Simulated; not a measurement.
# TaH+ (quartet): wave-function methods side by side at distance Ta1–H2 = 1.536 Å, def2-TZVP

How much of the correlation energy of TaH+ (quartet) does each wave-function method recover here?

Computed with an electronic-structure code, Gaussian basis. Level: def2-TZVP, core rule «outside noble gas», up to 4 orbitals frozen.

The runs, in order: UHF; CCSD(T) on ROHF; CCSD(T) on UHF; CISD; CCSDT(Q) on ROHF; CCSDT(Q) on UHF; CASSCF and MRCISD+Q, 5 electrons in 5 orbitals; CASSCF and NEVPT2, 5 electrons in 5 orbitals; Full CI.

34 further runs of the same task are left out: 25 for a known fault of the program, 8 that didn't finish, 1 set aside as unsound or not needed.

## (1) What is computed

The geometry derives from a PBE0/def2-TZVP stationary point (not a proven minimum). One bond is set to the value named and the two fragments are kept rigid. No spin-orbit coupling is included. Elements past krypton take def2 core potentials.

2 atoms, charge 1, spin multiplicity 4.

Atoms are counted from 1 here; the program's logs count them from 0.

Bond lengths: Ta1–H2 1.536 Å.

Coordinates:

```xyz
2
charge 1, multiplicity 4
Ta    0.00000    0.00000    0.00000
H     0.00000    0.00000    1.53600
```

In the tables R marks a restricted open-shell determinant and U an unrestricted one; 'pair' is the active space of 5 electrons in 5 orbitals; energies count from the table's Hartree-Fock row.

## (2) UHF

in.yaml

```yaml
crystal:
  periodic: [false, false, false]
  atoms:
    - {symbol: Ta, position_ang: [0.000000, 0.000000, 0.000000]}
    - {symbol: H, position_ang: [0.000000, 0.000000, 1.536000]}
basis:
  gaussian: {orbitals: def2-TZVP}
total_charge: 1
magnetization: {spin_polarized: true, initial_magnetization: 3}
hamiltonian: {xc: hf}
output: {orbitals: {seedname: orbitals}}
```

Run with:

```sh
dft run in.yaml --threads 1 --pin off --events-out ev --progress --plain --max-ram 2393MiB
```

The program printed:

```text
Functional definition: HF
  name "HF"
  cite "Fock, Z. Phys. 61, 126 (1930) doi:10.1007/BF01340294"
  parent pbe
  exchange = exact_x
  correlation = 0
425 factors; integrals over basis functions are off by at most 7.1e-4 eV
mean field evaluation 1: about -1538.5359 eV, gradient 1.5e1 eV
mean field evaluation 2: about -1538.5448 eV, gradient 1.5e1 eV
mean field evaluation 4: about -1539.7492 eV, gradient 1.6e0 eV
mean field evaluation 8: about -1539.8227 eV, gradient 9.9e-2 eV
mean field evaluation 16: about -1539.8231 eV, gradient 2.3e-3 eV
mean field evaluation 32: about -1539.9306 eV, gradient 3.7e-1 eV
mean field evaluation 64: about -1539.9312 eV, gradient 6.6e-3 eV
mean field evaluation 96: about -1540.3508 eV, gradient 1.7e0 eV
mean field evaluation 128: about -1540.6230 eV, gradient 2.3e-1 eV
mean field evaluation 160: about -1539.8370 eV, gradient 4.3e-1 eV
mean field evaluation 192: about -1540.1505 eV, gradient 6.4e0 eV
mean field evaluation 224: about -1540.5287 eV, gradient 1.3e-1 eV
mean field evaluation 256: about -1540.7266 eV, gradient 1.2e-1 eV
mean field evaluation 288: about -1539.6426 eV, gradient 9.3e-1 eV
mean field evaluation 320: about -1539.8231 eV, gradient 1.8e-4 eV
mean field -1540.71952349 eV, -56.6203981510 hartree, gradient 6.6e-6 eV, S^2 3.765823; 9 other end points of the search recorded, 0 dependent functions left out
reference -1540.71952349 eV, -56.6203981510 hartree; 8, 5 occupied and 38, 41 virtual orbitals, 425 factors
Total energy: -1540.71952349 eV, -56.6203981510 hartree
```

Run time: 1.2 s. Hardware: 1 thread of Arm Neoverse V2, shared host.

From the report: ⟨S²⟩ of the determinant 3.766 (pure quartet: 3.75).

## (3) CCSD(T) on ROHF

in.yaml

```yaml
crystal:
  periodic: [false, false, false]
  atoms:
    - {symbol: Ta, position_ang: [0.000000, 0.000000, 0.000000]}
    - {symbol: H, position_ang: [0.000000, 0.000000, 1.536000]}
basis:
  gaussian: {orbitals: def2-TZVP}
total_charge: 1
magnetization: {spin_polarized: false, initial_magnetization: 3}
correlation: {method: ccsd_t, electrons: outside_noble_gas}
output: {forces: true}
```

The command is unchanged.

The program printed (excerpt; [...] marks lines left out):

```text
Functional definition: HF
  name "HF"
  cite "Fock, Z. Phys. 61, 126 (1930) doi:10.1007/BF01340294"
  parent pbe
[...]
425 factors; integrals over basis functions are off by at most 7.1e-4 eV
[...]
mean field -1540.56985501 eV, -56.6148979359 hartree, gradient 2.5e-6 eV, S^2 3.750000; 33 other end points of the search recorded, 0 dependent functions left out
[...]
determinant -1540.56985501 eV, -56.6148979359 hartree, with singles and doubles -1542.35159648 eV, -56.6803757273 hartree
determinant -1540.40104666 eV, -56.6086943435 hartree, with singles and doubles -1542.24071254 eV, -56.6763008177 hartree
determinant -1540.36354581 eV, -56.6073162125 hartree, with singles and doubles -1542.22347544 eV, -56.6756673656 hartree
determinant -1540.31406877 eV, -56.6054979648 hartree, with singles and doubles -1542.19523831 eV, -56.6746296704 hartree
[...]
determinant -1540.31406877 eV, -56.6054979648 hartree, with singles and doubles -1542.20144340 eV, -56.6748577031 hartree
4 core orbitals not correlated: weight in the atoms' cores, before any rotation towards them, 0.998 or more for the frozen orbitals, at most 0.001 for the correlated occupied ones
reference -1540.56985501 eV, -56.6148979359 hartree; 4, 1 occupied and 38, 41 virtual orbitals, 425 factors
second order -1.42189162 eV of doubles, -0.01185354 eV of singles
cycle   1  -1.77534631 eV  change   -3.3e-7 eV  update   3.5e-6
[...]
cycle  14  -1.77534718 eV  change    4.5e-9 eV  update   1.5e-7
perturbative correction -0.03172191 eV, -0.0011657588 hartree
[...]
Total energy: -1542.37692410 eV, -56.6813065001 hartree
Atom 0 at     0.000000     0.000000     0.000000 Å, force    -0.000000    -0.000000    -4.470854 eV/Å
Atom 1 at     0.000000     0.000000     1.536000 Å, force     0.000000     0.000000     4.470854 eV/Å
Dipole moment:     0.000000    -0.000000    -0.416857 e Å
```

Run time: 8 s. Hardware: 1 thread of Arm Neoverse V2, shared host.

From the report: correlation -1.8071 eV; T1 0.024; largest double amplitude 0.04.

## (4) CCSD(T) on UHF

in.yaml, as its differences from that of step 3:

```diff
@@ -8,3 +8,3 @@
 total_charge: 1
-magnetization: {spin_polarized: false, initial_magnetization: 3}
+magnetization: {spin_polarized: true, initial_magnetization: 3}
 correlation: {method: ccsd_t, electrons: outside_noble_gas}
```

Launched as before.

The program printed (excerpt; [...] marks lines left out):

```text
Functional definition: HF
  name "HF"
  cite "Fock, Z. Phys. 61, 126 (1930) doi:10.1007/BF01340294"
  parent pbe
[...]
425 factors; integrals over basis functions are off by at most 7.1e-4 eV
[...]
mean field -1540.71952349 eV, -56.6203981510 hartree, gradient 8.5e-6 eV, S^2 3.765823; 31 other end points of the search recorded, 0 dependent functions left out
determinant -1540.71952349 eV, -56.6203981510 hartree, with singles and doubles -1542.45090077 eV, -56.6840250926 hartree
determinant -1540.56035522 eV, -56.6145488250 hartree, with singles and doubles -1542.33700378 eV, -56.6798394554 hartree
determinant -1540.50638410 eV, -56.6125654230 hartree, with singles and doubles -1542.31532072 eV, -56.6790426177 hartree
determinant -1540.44994686 eV, -56.6104913928 hartree, with singles and doubles -1542.28855452 eV, -56.6780589779 hartree
[...]
determinant -1540.44994686 eV, -56.6104913928 hartree, with singles and doubles -1542.28998844 eV, -56.6781116733 hartree
4 core orbitals not correlated: weight in the atoms' cores, before any rotation towards them, 0.998 or more for the frozen orbitals, at most 0.001 for the correlated occupied ones
reference -1540.71952349 eV, -56.6203981510 hartree; 4, 1 occupied and 38, 41 virtual orbitals, 425 factors
second order -1.39164410 eV of doubles, -0.00000000 eV of singles
cycle   1  -1.72930295 eV  change    3.5e-7 eV  update   3.4e-6
[...]
cycle  12  -1.72930409 eV  change   -1.4e-8 eV  update   1.0e-7
perturbative correction -0.03132200 eV, -0.0011510621 hartree
[...]
Total energy: -1542.48014957 eV, -56.6850999662 hartree
Atom 0 at     0.000000     0.000000     0.000000 Å, force     0.000002     0.000000    -4.474070 eV/Å
Atom 1 at     0.000000     0.000000     1.536000 Å, force    -0.000002    -0.000000     4.474070 eV/Å
Dipole moment:     0.000000     0.000000    -0.419372 e Å
```

It took 8.5 s on 1 thread of Arm Neoverse V2, shared host.

From the report: ⟨S²⟩ of the determinant 3.766 (pure quartet: 3.75); correlation -1.7606 eV; T1 0.020; largest double amplitude 0.04.

## (5) CISD

in.yaml

```yaml
crystal:
  periodic: [false, false, false]
  atoms:
    - {symbol: Ta, position_ang: [0.000000, 0.000000, 0.000000]}
    - {symbol: H, position_ang: [0.000000, 0.000000, 1.536000]}
basis:
  gaussian: {orbitals: def2-TZVP}
total_charge: 1
magnetization: {spin_polarized: false, initial_magnetization: 3}
correlation: {active_space: {ras: {orbitals: [1, 3, 38], electrons: 5, max_holes: 2, max_particles: 2}, fixed_orbitals: true}}
```

The command is unchanged.

The program printed (excerpt; [...] marks lines left out):

```text
Functional definition: HF
  name "HF"
  cite "Fock, Z. Phys. 61, 126 (1930) doi:10.1007/BF01340294"
  parent pbe
[...]
425 factors; integrals over basis functions are off by at most 7.1e-4 eV
[...]
mean field -1540.56985501 eV, -56.6148979359 hartree, gradient 2.5e-6 eV, S^2 3.750000; 27 other end points of the search recorded, 0 dependent functions left out
reference -1540.56985501 eV, -56.6148979359 hartree; 8, 5 occupied and 38, 41 virtual orbitals, 425 factors
state -1542.32462751 eV, -56.6793846360 hartree
Total energy: -1542.32462751 eV, -56.6793846360 hartree
```

Wall time 2.1 s (1 thread of Arm Neoverse V2, shared host).

From the report: 11,881 determinants.

## (6) CCSDT(Q) on ROHF

in.yaml, as its differences from that of step 5:

```diff
@@ -9,2 +9,2 @@
 magnetization: {spin_polarized: false, initial_magnetization: 3}
-correlation: {active_space: {ras: {orbitals: [1, 3, 38], electrons: 5, max_holes: 2, max_particles: 2}, fixed_orbitals: true}}
+correlation: {method: ccsdt_q, electrons: outside_noble_gas}
```

Same command.

The program printed (excerpt; [...] marks lines left out):

```text
Functional definition: HF
  name "HF"
  cite "Fock, Z. Phys. 61, 126 (1930) doi:10.1007/BF01340294"
  parent pbe
[...]
718 factors; integrals over basis functions are off by at most 9.5e-7 eV
[...]
mean field -1540.56986169 eV, -56.6148981813 hartree, gradient 9.7e-7 eV, S^2 3.750000; 31 other end points of the search recorded, 0 dependent functions left out
[...]
determinant -1540.56986169 eV, -56.6148981813 hartree, with singles and doubles -1542.35138134 eV, -56.6803678209 hartree
determinant -1540.40105370 eV, -56.6086946020 hartree, with singles and doubles -1542.24064583 eV, -56.6762983660 hartree
determinant -1540.36355290 eV, -56.6073164731 hartree, with singles and doubles -1542.22347273 eV, -56.6756672662 hartree
determinant -1540.31407453 eV, -56.6054981766 hartree, with singles and doubles -1542.19531076 eV, -56.6746323329 hartree
[...]
determinant -1540.56986169 eV, -56.6148981813 hartree, with singles and doubles -1542.34520895 eV, -56.6801409899 hartree
determinant -1540.40105370 eV, -56.6086946020 hartree, with singles and doubles -1542.24815172 eV, -56.6765742023 hartree
determinant -1540.36355290 eV, -56.6073164731 hartree, with singles and doubles -1542.23528378 eV, -56.6761013142 hartree
determinant -1540.31407453 eV, -56.6054981766 hartree, with singles and doubles -1542.20143635 eV, -56.6748574442 hartree
4 core orbitals not correlated: weight in the atoms' cores, before any rotation towards them, 0.998 or more for the frozen orbitals, at most 0.001 for the correlated occupied ones
reference -1540.56986169 eV, -56.6148981813 hartree; 4, 1 occupied and 38, 41 virtual orbitals, 718 factors
second order -1.42190062 eV of doubles, -0.01185341 eV of singles
cycle   1  -1.67127684 eV  change   -2.4e-1 eV  update   4.5e-2
[...]
cycle  41  -1.81742106 eV  change    1.9e-7 eV  update   4.5e-7
perturbative correction -0.00083007 eV, -0.0000305044 hartree
Total energy: -1542.38811281 eV, -56.6817176777 hartree
```

Run time: 17 s. Hardware: 1 thread of Arm Neoverse V2, shared host.

From the report: correlation -1.8183 eV; T1 0.034; largest double amplitude 0.13.

[end of part 1 of 2]
